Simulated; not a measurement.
**C₉H₂₂O₃Si: a spread of methods and bases**

Aim: run C₉H₂₂O₃Si under a spread of inputs, and see what each costs and gives.

Computed with an electronic-structure code, Gaussian basis. Level: the settings change from run to run.

4 further runs of the same task are left out: 4 that didn't finish. Runs told in other sessions of the task aren't counted.

## 1. The molecule

An earlier PBE-D4/def2-SVP relaxation fixed the geometry.

35 atoms, charge 0, spin multiplicity 1.

Atoms are counted from 1 here; the program's logs count them from 0.

Bond lengths: C1–C2 1.529 Å, C1–H14 1.109 Å, C1–H15 1.111 Å, C1–H16 1.111 Å, C2–C3 1.533 Å, C2–H17 1.112 Å, C2–H18 1.114 Å, C3–C4 1.536 Å, C3–H19 1.113 Å, C3–H20 1.114 Å, C4–C5 1.537 Å, C4–H21 1.113 Å, C4–H22 1.113 Å, C5–C6 1.539 Å, C5–H23 1.111 Å, C5–H24 1.111 Å, C6–Si7 1.869 Å, C6–H25 1.113 Å and more. Angles: C2–C1–H14 111.9°, C2–C1–H15 111.4°, C2–C1–H16 111.3°, H14–C1–H15 107.5°, H14–C1–H16 107.4°, H15–C1–H16 107.1°, C1–C2–C3 113.2°, C1–C2–H17 109.3°, C1–C2–H18 109.7°, C3–C2–H17 109.7°, C3–C2–H18 109.1°, H17–C2–H18 105.5°, C2–C3–C4 114.8°, C2–C3–H19 109.0°, C2–C3–H20 109.0°, C4–C3–H19 108.7°, C4–C3–H20 109.8°, H19–C3–H20 105.1° and more.

Geometry (Å):

```mol
C9H22O3Si
  3D, bonds by distance, orders not assigned

 35 34  0  0  0  0  0  0  0  0999 V2000
    4.4691   -0.3832   -0.3431 C   0  0
    3.2737    0.5334   -0.0786 C   0  0
    2.5742    0.9979   -1.3616 C   0  0
    1.4216    1.9892   -1.1427 C   0  0
    0.2881    1.4914   -0.2324 C   0  0
   -0.4089    0.2094   -0.7212 C   0  0
   -1.7552   -0.3778    0.4341 Si  0  0
   -2.9549    0.7465    0.7224 O   0  0
   -4.0816    0.9851   -0.0978 C   0  0
   -2.5690   -1.7267   -0.1478 O   0  0
   -1.9457   -2.9288   -0.5504 C   0  0
   -1.0007   -0.6657    1.8952 O   0  0
   -1.6914   -0.9226    3.1064 C   0  0
    4.9557   -0.7094    0.5987 H   0  0
    5.2408    0.1246   -0.9597 H   0  0
    4.1616   -1.2978   -0.8930 H   0  0
    2.5453    0.0080    0.5775 H   0  0
    3.6046    1.4257    0.4995 H   0  0
    3.3257    1.4680   -2.0343 H   0  0
    2.2051    0.1056   -1.9167 H   0  0
    1.8315    2.9297   -0.7114 H   0  0
    0.9968    2.2697   -2.1325 H   0  0
    0.6749    1.3187    0.7947 H   0  0
   -0.4704    2.2965   -0.1259 H   0  0
   -0.8481    0.3585   -1.7334 H   0  0
    0.3242   -0.6204   -0.8304 H   0  0
   -3.8258    1.6277   -0.9722 H   0  0
   -4.8519    1.5182    0.4981 H   0  0
   -4.5254    0.0402   -0.4812 H   0  0
   -2.7302   -3.6789   -0.7831 H   0  0
   -1.2924   -3.3534    0.2461 H   0  0
   -1.3232   -2.7962   -1.4660 H   0  0
   -2.4772   -0.1597    3.3007 H   0  0
   -0.9619   -0.8991    3.9422 H   0  0
   -2.1790   -1.9241    3.0999 H   0  0
  1  2  8  0
  1 14  8  0
  1 15  8  0
  1 16  8  0
  2  3  8  0
  2 17  8  0
  2 18  8  0
  3  4  8  0
  3 19  8  0
  3 20  8  0
  4  5  8  0
  4 21  8  0
  4 22  8  0
  5  6  8  0
  5 23  8  0
  5 24  8  0
  6  7  8  0
  6 25  8  0
  6 26  8  0
  7  8  8  0
  7 10  8  0
  7 12  8  0
  8  9  8  0
  9 27  8  0
  9 28  8  0
  9 29  8  0
 10 11  8  0
 11 30  8  0
 11 31  8  0
 11 32  8  0
 12 13  8  0
 13 33  8  0
 13 34  8  0
 13 35  8  0
M  END
```

## 2. RPBE/cc-pVDZ

Set apart from the defaults: a point charge of 0.50 e beside it, the search for lower states set to full.

Contents of in.yaml:

```yaml
crystal:
  periodic: [false, false, false]
  atoms:
    - {symbol: C, position_ang: [4.469150, -0.383209, -0.343082]}
    - {symbol: C, position_ang: [3.273671, 0.533375, -0.078623]}
    - {symbol: C, position_ang: [2.574151, 0.997905, -1.361553]}
    - {symbol: C, position_ang: [1.421617, 1.989165, -1.142707]}
    - {symbol: C, position_ang: [0.288133, 1.491385, -0.232420]}
    - {symbol: C, position_ang: [-0.408894, 0.209444, -0.721197]}
    - {symbol: Si, position_ang: [-1.755175, -0.377821, 0.434102]}
    - {symbol: O, position_ang: [-2.954915, 0.746456, 0.722407]}
    - {symbol: C, position_ang: [-4.081571, 0.985147, -0.097822]}
    - {symbol: O, position_ang: [-2.569037, -1.726689, -0.147849]}
    - {symbol: C, position_ang: [-1.945718, -2.928813, -0.550440]}
    - {symbol: O, position_ang: [-1.000660, -0.665680, 1.895234]}
    - {symbol: C, position_ang: [-1.691380, -0.922578, 3.106351]}
    - {symbol: H, position_ang: [4.955651, -0.709358, 0.598663]}
    - {symbol: H, position_ang: [5.240764, 0.124577, -0.959710]}
    - {symbol: H, position_ang: [4.161554, -1.297838, -0.892965]}
    - {symbol: H, position_ang: [2.545295, 0.007963, 0.577469]}
    - {symbol: H, position_ang: [3.604611, 1.425721, 0.499470]}
    - {symbol: H, position_ang: [3.325675, 1.467967, -2.034312]}
    - {symbol: H, position_ang: [2.205094, 0.105649, -1.916734]}
    - {symbol: H, position_ang: [1.831459, 2.929750, -0.711357]}
    - {symbol: H, position_ang: [0.996848, 2.269667, -2.132491]}
    - {symbol: H, position_ang: [0.674869, 1.318655, 0.794732]}
    - {symbol: H, position_ang: [-0.470399, 2.296476, -0.125898]}
    - {symbol: H, position_ang: [-0.848063, 0.358536, -1.733356]}
    - {symbol: H, position_ang: [0.324173, -0.620421, -0.830420]}
    - {symbol: H, position_ang: [-3.825843, 1.627662, -0.972166]}
    - {symbol: H, position_ang: [-4.851878, 1.518189, 0.498109]}
    - {symbol: H, position_ang: [-4.525423, 0.040159, -0.481194]}
    - {symbol: H, position_ang: [-2.730171, -3.678923, -0.783131]}
    - {symbol: H, position_ang: [-1.292373, -3.353418, 0.246136]}
    - {symbol: H, position_ang: [-1.323154, -2.796244, -1.466038]}
    - {symbol: H, position_ang: [-2.477167, -0.159684, 3.300652]}
    - {symbol: H, position_ang: [-0.961875, -0.899106, 3.942228]}
    - {symbol: H, position_ang: [-2.179032, -1.924057, 3.099913]}
basis:
  gaussian: {orbitals: cc-pVDZ, point_charges: [{charge: 0.50, position_ang: [9.943, 0.671, 0.914]}]}
hamiltonian: {xc: {name: RPBE}}
scf: {lower_state_search: full}
output: {forces: true}
```

Run with:

```sh
dft run in.yaml --threads 4 --pin off --events-out ev --progress --plain --max-ram 6963MiB
```

The program printed:

```text
Functional definition: RPBE
  name "RPBE"
  cite "Hammer, Hansen & Nørskov, Phys. Rev. B 59, 7413 (1999) doi:10.1103/PhysRevB.59.7413"
  cite "Perdew, Burke & Ernzerhof, Phys. Rev. Lett. 77, 3865 (1996) doi:10.1103/PhysRevLett.77.3865"
  parameter kappa = 0.804
  parameter beta = 0.06672455060314922
  exchange = rpbe_x(kappa = kappa, mu = beta*pi^2/3)
  correlation = pbe_c(beta = beta)
3539 factors; their error is unknown
mean field evaluation 1: about -23683.6391 eV, gradient 1.1e2 eV
mean field evaluation 2: about -23636.0350 eV, gradient 1.8e2 eV
mean field evaluation 4: about -23713.4083 eV, gradient 1.2e1 eV
mean field evaluation 8: about -23713.6723 eV, gradient 2.6e-1 eV
mean field evaluation 16: about -23713.5389 eV, gradient 1.5e-3 eV
mean field -23713.53886318 eV, -871.4564796079 hartree, gradient 3.6e-5 eV, S^2 0.000000; 0 other end points of the search recorded, 0 dependent functions left out
the calculation of the forces begins
reference -23713.53892079 eV, -871.4564817252 hartree; 57, 57 occupied and 239, 239 virtual orbitals, 3539 factors
Total energy: -23713.53892079 eV, -871.4564817252 hartree
Atom 0 at     4.469150    -0.383209    -0.343082 Å, force     0.168528    -0.144924    -0.027585 eV/Å
Atom 1 at     3.273671     0.533375    -0.078623 Å, force    -0.066636     0.068401     0.239151 eV/Å
Atom 2 at     2.574151     0.997905    -1.361553 Å, force     0.091226    -0.092341    -0.257694 eV/Å
Atom 3 at     1.421617     1.989165    -1.142707 Å, force    -0.012917     0.256920    -0.107008 eV/Å
Atom 4 at     0.288133     1.491385    -0.232420 Å, force    -0.089023     0.116026     0.214539 eV/Å
Atom 5 at    -0.408894     0.209444    -0.721197 Å, force     0.149844    -0.090540    -0.254143 eV/Å
Atom 6 at    -1.755175    -0.377821     0.434102 Å, force     0.155773     0.032017    -0.333440 eV/Å
Atom 7 at    -2.954915     0.746456     0.722407 Å, force    -0.106861     0.464298     0.490684 eV/Å
Atom 8 at    -4.081571     0.985147    -0.097822 Å, force    -0.459734     0.042965    -0.377338 eV/Å
Atom 9 at    -2.569037    -1.726689    -0.147849 Å, force    -0.628496    -0.190161    -0.136724 eV/Å
Atom 10 at    -1.945718    -2.928813    -0.550440 Å, force     0.275299    -0.441127    -0.131475 eV/Å
Atom 11 at    -1.000660    -0.665680     1.895234 Å, force     0.703457    -0.011004     0.249689 eV/Å
Atom 12 at    -1.691380    -0.922578     3.106351 Å, force    -0.335121    -0.095028     0.443452 eV/Å
Atom 13 at     4.955651    -0.709358     0.598663 Å, force     0.005696    -0.029305     0.048581 eV/Å
Atom 14 at     5.240764     0.124577    -0.959710 Å, force     0.032476     0.018109    -0.047180 eV/Å
Atom 15 at     4.161554    -1.297838    -0.892965 Å, force     0.020548    -0.020700    -0.002834 eV/Å
Atom 16 at     2.545295     0.007963     0.577469 Å, force     0.050923    -0.018021    -0.000180 eV/Å
Atom 17 at     3.604611     1.425721     0.499470 Å, force     0.024177     0.019180     0.023112 eV/Å
Atom 18 at     3.325675     1.467967    -2.034312 Å, force     0.012602     0.022067    -0.019850 eV/Å
Atom 19 at     2.205094     0.105649    -1.916734 Å, force     0.017027     0.004460    -0.007129 eV/Å
Atom 20 at     1.831459     2.929750    -0.711357 Å, force     0.005118     0.030845     0.001898 eV/Å
Atom 21 at     0.996848     2.269667    -2.132491 Å, force     0.013393     0.003371    -0.012994 eV/Å
Atom 22 at     0.674869     1.318655     0.794732 Å, force    -0.010840     0.023370     0.000878 eV/Å
Atom 23 at    -0.470399     2.296476    -0.125898 Å, force     0.014008     0.022807    -0.013039 eV/Å
Atom 24 at    -0.848063     0.358536    -1.733356 Å, force    -0.011854     0.003577    -0.005324 eV/Å
Atom 25 at     0.324173    -0.620421    -0.830420 Å, force    -0.025683    -0.004593    -0.003327 eV/Å
Atom 26 at    -3.825843     1.627662    -0.972166 Å, force     0.011067     0.023046    -0.019170 eV/Å
Atom 27 at    -4.851878     1.518189     0.498109 Å, force     0.014843     0.006708     0.039211 eV/Å
Atom 28 at    -4.525423     0.040159    -0.481194 Å, force    -0.027103     0.010412    -0.004302 eV/Å
Atom 29 at    -2.730171    -3.678923    -0.783131 Å, force    -0.036950     0.013113     0.004407 eV/Å
Atom 30 at    -1.292373    -3.353418     0.246136 Å, force     0.010757    -0.026177     0.014689 eV/Å
Atom 31 at    -1.323154    -2.796244    -1.466038 Å, force     0.007159    -0.003160    -0.030033 eV/Å
Atom 32 at    -2.477167    -0.159684     3.300652 Å, force    -0.001952    -0.001065     0.024439 eV/Å
Atom 33 at    -0.961875    -0.899106     3.942228 Å, force     0.036456     0.006580    -0.008361 eV/Å
Atom 34 at    -2.179032    -1.924057     3.099913 Å, force    -0.000746    -0.018915     0.005177 eV/Å
Dipole moment:    -0.162382    -0.126556    -0.156934 e Å
```

It took 10 s on 4 threads of Arm Neoverse V1, shared host.

Largest force 0.747 eV/Å, dipole 1.24 D.

## 3. wB97M-V/STO-3G

Changes to in.yaml since step 2:

```diff
@@ -39,5 +39,3 @@
 basis:
-  gaussian: {orbitals: cc-pVDZ, point_charges: [{charge: 0.50, position_ang: [9.943, 0.671, 0.914]}]}
-hamiltonian: {xc: {name: RPBE}}
-scf: {lower_state_search: full}
-output: {forces: true}
+  gaussian: {orbitals: STO-3G}
+hamiltonian: {xc: {name: wB97M-V}}
```

Launched as before.

The program printed:

```text
Functional definition: wB97M-V
  name "wB97M-V"
  cite "Mardirossian & Head-Gordon, J. Chem. Phys. 144, 214110 (2016) doi:10.1063/1.4952647"
  cite "Becke, J. Chem. Phys. 107, 8554 (1997) doi:10.1063/1.475007"
  cite "Vydrov & Van Voorhis, J. Chem. Phys. 133, 244103 (2010) doi:10.1063/1.3521275"
  # Of w^i u^j: cxij and so on, Table III.
  parameter omega = 0.3/bohr
  parameter cx = 0.15
  parameter cx01 = 1.007
  parameter cx10 = 0.259
  parameter css00 = 0.443
  parameter css04 = -1.437
  parameter css10 = -4.535
  parameter css20 = -3.390
  parameter css43 = 4.278
  parameter cos00 = 1.000
  parameter cos10 = 1.358
  parameter cos20 = 2.924
  parameter cos21 = -8.812
  parameter cos60 = -1.390
  parameter cos61 = 9.142
  parameter b = 6.0
  parameter c = 0.01
  gx(w, u) = 1 - cx + cx01*u + cx10*w
  gss(w, u) = css00 + css04*u^4 + css10*w + css20*w^2 + css43*w^4*u^3
  gos(w, u) = cos00 + cos10*w + (cos20 + cos21*u)*w^2 + (cos60 + cos61*u)*w^6
  exchange = spin_sum(e_x_unif_sr(omega)*gx(b97_w, b97_u_x)) + cx*exact_x_sr(omega) + exact_x_lr(omega)
  correlation = spin_sum(e_c_pw_mod_same_spin*gss(b97_w, b97_u_same))
      + integral(e_c_pw_mod_opposite_spin*gos(b97_w_opposite, b97_u_opposite)) + vv10(b, c)
1283 factors; integrals over basis functions are off by at most 4.5e-5 eV
498 factors; integrals over basis functions are off by at most 1.9e-6 eV
mean field evaluation 1: about -23415.9659 eV, gradient 3.7e1 eV
mean field evaluation 2: about -23419.2497 eV, gradient 2.2e1 eV
mean field evaluation 4: about -23420.4951 eV, gradient 7.5e-1 eV
mean field evaluation 8: about -23420.2859 eV, gradient 1.8e-2 eV
mean field -23420.28593933 eV, -860.6796334302 hartree, gradient 7.4e-5 eV, S^2 0.000000; 0 other end points of the search recorded, 0 dependent functions left out
reference -23420.28599704 eV, -860.6796355513 hartree; 57, 57 occupied and 34, 34 virtual orbitals, 1283 factors
Total energy: -23420.28599704 eV, -860.6796355513 hartree
```

It took 16 s on 4 threads of Arm Neoverse V1, shared host.

## 4. wB97M-V/def2-mTZVPP

Changes to in.yaml since step 3:

```diff
@@ -39,3 +39,4 @@
 basis:
-  gaussian: {orbitals: STO-3G}
+  gaussian: {orbitals: def2-mTZVPP}
 hamiltonian: {xc: {name: wB97M-V}}
+output: {forces: true}
```

Launched as before.

The program printed:

```text
Functional definition: wB97M-V
  name "wB97M-V"
  cite "Mardirossian & Head-Gordon, J. Chem. Phys. 144, 214110 (2016) doi:10.1063/1.4952647"
  cite "Becke, J. Chem. Phys. 107, 8554 (1997) doi:10.1063/1.475007"
  cite "Vydrov & Van Voorhis, J. Chem. Phys. 133, 244103 (2010) doi:10.1063/1.3521275"
  # Of w^i u^j: cxij and so on, Table III.
  parameter omega = 0.3/bohr
  parameter cx = 0.15
  parameter cx01 = 1.007
  parameter cx10 = 0.259
  parameter css00 = 0.443
  parameter css04 = -1.437
  parameter css10 = -4.535
  parameter css20 = -3.390
  parameter css43 = 4.278
  parameter cos00 = 1.000
  parameter cos10 = 1.358
  parameter cos20 = 2.924
  parameter cos21 = -8.812
  parameter cos60 = -1.390
  parameter cos61 = 9.142
  parameter b = 6.0
  parameter c = 0.01
  gx(w, u) = 1 - cx + cx01*u + cx10*w
  gss(w, u) = css00 + css04*u^4 + css10*w + css20*w^2 + css43*w^4*u^3
  gos(w, u) = cos00 + cos10*w + (cos20 + cos21*u)*w^2 + (cos60 + cos61*u)*w^6
  exchange = spin_sum(e_x_unif_sr(omega)*gx(b97_w, b97_u_x)) + cx*exact_x_sr(omega) + exact_x_lr(omega)
  correlation = spin_sum(e_c_pw_mod_same_spin*gss(b97_w, b97_u_same))
      + integral(e_c_pw_mod_opposite_spin*gos(b97_w_opposite, b97_u_opposite)) + vv10(b, c)
3537 factors; integrals over basis functions are off by at most 1.1e-3 eV
884 factors; integrals over basis functions are off by at most 6.5e-6 eV
mean field evaluation 1: about -23697.8386 eV, gradient 8.6e1 eV
mean field evaluation 2: about -23700.5473 eV, gradient 8.1e1 eV
mean field evaluation 4: about -23711.8696 eV, gradient 3.2e0 eV
mean field evaluation 8: about -23712.2324 eV, gradient 1.4e-1 eV
mean field evaluation 16: about -23712.2324 eV, gradient 1.6e-4 eV
mean field -23712.23242306 eV, -871.4084688189 hartree, gradient 5.2e-5 eV, S^2 0.000000; 0 other end points of the search recorded, 0 dependent functions left out
the calculation of the forces begins
reference -23712.23249764 eV, -871.4084715596 hartree; 57, 57 occupied and 323, 323 virtual orbitals, 3537 factors
Total energy: -23712.23249764 eV, -871.4084715596 hartree
Atom 0 at     4.469150    -0.383209    -0.343082 Å, force     0.372622    -0.287378    -0.160776 eV/Å
Atom 1 at     3.273671     0.533375    -0.078623 Å, force    -0.240416     0.226851     0.521712 eV/Å
Atom 2 at     2.574151     0.997905    -1.361553 Å, force     0.149979    -0.261685    -0.470503 eV/Å
Atom 3 at     1.421617     1.989165    -1.142707 Å, force    -0.000303     0.448692    -0.198644 eV/Å
Atom 4 at     0.288133     1.491385    -0.232420 Å, force    -0.116947     0.192898     0.494083 eV/Å
Atom 5 at    -0.408894     0.209444    -0.721197 Å, force    -0.029436    -0.344307    -0.348360 eV/Å
Atom 6 at    -1.755175    -0.377821     0.434102 Å, force    -0.455679    -0.163299     0.462059 eV/Å
Atom 7 at    -2.954915     0.746456     0.722407 Å, force     0.647023    -0.552503    -0.086960 eV/Å
Atom 8 at    -4.081571     0.985147    -0.097822 Å, force    -0.629672     0.099695    -0.528343 eV/Å
Atom 9 at    -2.569037    -1.726689    -0.147849 Å, force     0.363773     0.719118     0.296445 eV/Å
Atom 10 at    -1.945718    -2.928813    -0.550440 Å, force     0.428817    -0.694937    -0.229102 eV/Å
Atom 11 at    -1.000660    -0.665680     1.895234 Å, force    -0.367687     0.125639    -0.767397 eV/Å
Atom 12 at    -1.691380    -0.922578     3.106351 Å, force    -0.445945    -0.148638     0.628867 eV/Å
Atom 13 at     4.955651    -0.709358     0.598663 Å, force    -0.274366     0.186305    -0.470025 eV/Å
Atom 14 at     5.240764     0.124577    -0.959710 Å, force    -0.407894    -0.230423     0.316711 eV/Å
Atom 15 at     4.161554    -1.297838    -0.892965 Å, force     0.125172     0.469228     0.280672 eV/Å
Atom 16 at     2.545295     0.007963     0.577469 Å, force     0.354826     0.233126    -0.340165 eV/Å
Atom 17 at     3.604611     1.425721     0.499470 Å, force    -0.151860    -0.437736    -0.303602 eV/Å
Atom 18 at     3.325675     1.467967    -2.034312 Å, force    -0.367169    -0.207616     0.349530 eV/Å
Atom 19 at     2.205094     0.105649    -1.916734 Å, force     0.167462     0.432092     0.280301 eV/Å
Atom 20 at     1.831459     2.929750    -0.711357 Å, force    -0.192980    -0.474166    -0.190673 eV/Å
Atom 21 at     0.996848     2.269667    -2.132491 Å, force     0.201008    -0.166893     0.484917 eV/Å
Atom 22 at     0.674869     1.318655     0.794732 Å, force    -0.153920     0.088822    -0.503095 eV/Å
Atom 23 at    -0.470399     2.296476    -0.125898 Å, force     0.378268    -0.368241    -0.084180 eV/Å
Atom 24 at    -0.848063     0.358536    -1.733356 Å, force     0.213373    -0.040861     0.459987 eV/Å
Atom 25 at     0.324173    -0.620421    -0.830420 Å, force    -0.312998     0.381284     0.067023 eV/Å
Atom 26 at    -3.825843     1.627662    -0.972166 Å, force    -0.056403    -0.358700     0.515540 eV/Å
Atom 27 at    -4.851878     1.518189     0.498109 Å, force     0.482340    -0.310717    -0.270766 eV/Å
Atom 28 at    -4.525423     0.040159    -0.481194 Å, force     0.277256     0.486263     0.256605 eV/Å
Atom 29 at    -2.730171    -3.678923    -0.783131 Å, force     0.384511     0.478778     0.153481 eV/Å
Atom 30 at    -1.292373    -3.353418     0.246136 Å, force    -0.381133     0.294536    -0.380556 eV/Å
Atom 31 at    -1.323154    -2.796244    -1.466038 Å, force    -0.371128     0.019794     0.506958 eV/Å
Atom 32 at    -2.477167    -0.159684     3.300652 Å, force     0.462696    -0.382305    -0.148437 eV/Å
Atom 33 at    -0.961875    -0.899106     3.942228 Å, force    -0.358181     0.006518    -0.520407 eV/Å
Atom 34 at    -2.179032    -1.924057     3.099913 Å, force     0.304991     0.540767    -0.072899 eV/Å
Dipole moment:    -0.044332    -0.136840    -0.161461 e Å
```

It took 70 s on 4 threads of Arm Neoverse V1, shared host; peak memory 2.9 GiB.

Largest force 0.860 eV/Å, dipole 1.04 D.

## 5. All runs side by side

| level | charge | multiplicity | geometry | functions | energy (eV) | time |
| --- | --- | --- | --- | --- | --- | --- |
| RPBE/cc-pVDZ | 0 | 1 | relaxed, point charge | 296 | -23713.539 | 10 s |
| wB97M-V/STO-3G | 0 | 1 | relaxed | 91 | -23420.286 | 16 s |
| wB97M-V/def2-mTZVPP | 0 | 1 | relaxed | 380 | -23712.232 | 70 s |

## 6. Summary of results

| quantity | value |
| --- | --- |
| runs | 3 |
| quickest | RPBE/cc-pVDZ, 10 s |
| slowest | wB97M-V/def2-mTZVPP, 70 s |
| spread of total energies, same state and geometry | 291.9 eV |

wB97M-V/def2-mTZVPP took 7 times as long as RPBE/cc-pVDZ. The jobs differ in tasks and options as well as level. Total energies at one charge and spin differ by 292 eV between levels, so only differences within one level mean anything. At the PBE-D4/def2-SVP geometry and in the same state, the sound runs without point charges leave forces up to 0.86 eV/Å (wB97M-V/def2-mTZVPP).
